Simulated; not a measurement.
The system is LiRh.

```
Rh Li
1.0
     2.65230    0.00000    0.00000
    -1.32615    2.29696    0.00000
     0.00000    0.00000    4.32660
Rh Li
1 1
Direct
  0.66667 0.33333 0.00000
  0.00000 0.00000 0.50000
```

The cell comes from a database or a generator and needn't be the stable form of this composition.

```yaml
Program: an electronic-structure code
Task: relaxation of cell and atoms
Functional: revPBE
Dispersion: D4
Potentials_or_basis: all-electron LAPW, scalar-relativistic
Basis_error_allowed: 0.001 eV/atom
k_mesh: 11 × 11 × 6
Occupations: fermi-dirac, width 0.05 eV
Spin: no spin polarisation
```

At the start: volume 13.18 Å³/atom.

Problem. Where does the relaxation end?

Solution. Over 5 steps the energy falls by 3.8 meV/atom and the volume is 12.83 Å³/atom (-2.7 %); space group P-6m2 (No. 187, to 0.05 Å).

The path:
| step | energy change (eV) | largest force (eV/Å) | volume (Å³) |
| --- | --- | --- | --- |
| 1 | 0.0000 | 0.0000 | 26.36 |
| 2 | -0.0075 | 0.0000 | 25.59 |
| 3 | -0.0076 | 0.0000 | 25.66 |
| 4 | -0.0076 | 0.0000 | 25.66 |
| 5 | -0.0076 | 0.0000 | 25.66 |

Final structure:
```
Rh Li
1.0
     2.64460    0.00000    0.00000
    -1.32230    2.29029    0.00000
     0.00000    0.00000    4.23580
Rh Li
1 1
Direct
  0.66667 0.33333 0.00000
  0.00000 0.00000 0.50000
```

Timing: the revPBE+D4 cell relaxation behind this (2 atoms in its input) needed 53 s (wall time) on one thread of Intel Xeon Platinum 8259CL (Skylake/Cascade Lake), with a peak memory of 0.39 GiB. The command was `dft run input.yaml --threads 1 --pin off --max-ram 3072MiB --backend cpu --events-out ev --progress --plain --runs-dir out`. The host was shared, so the time is rough. The program was a development build.
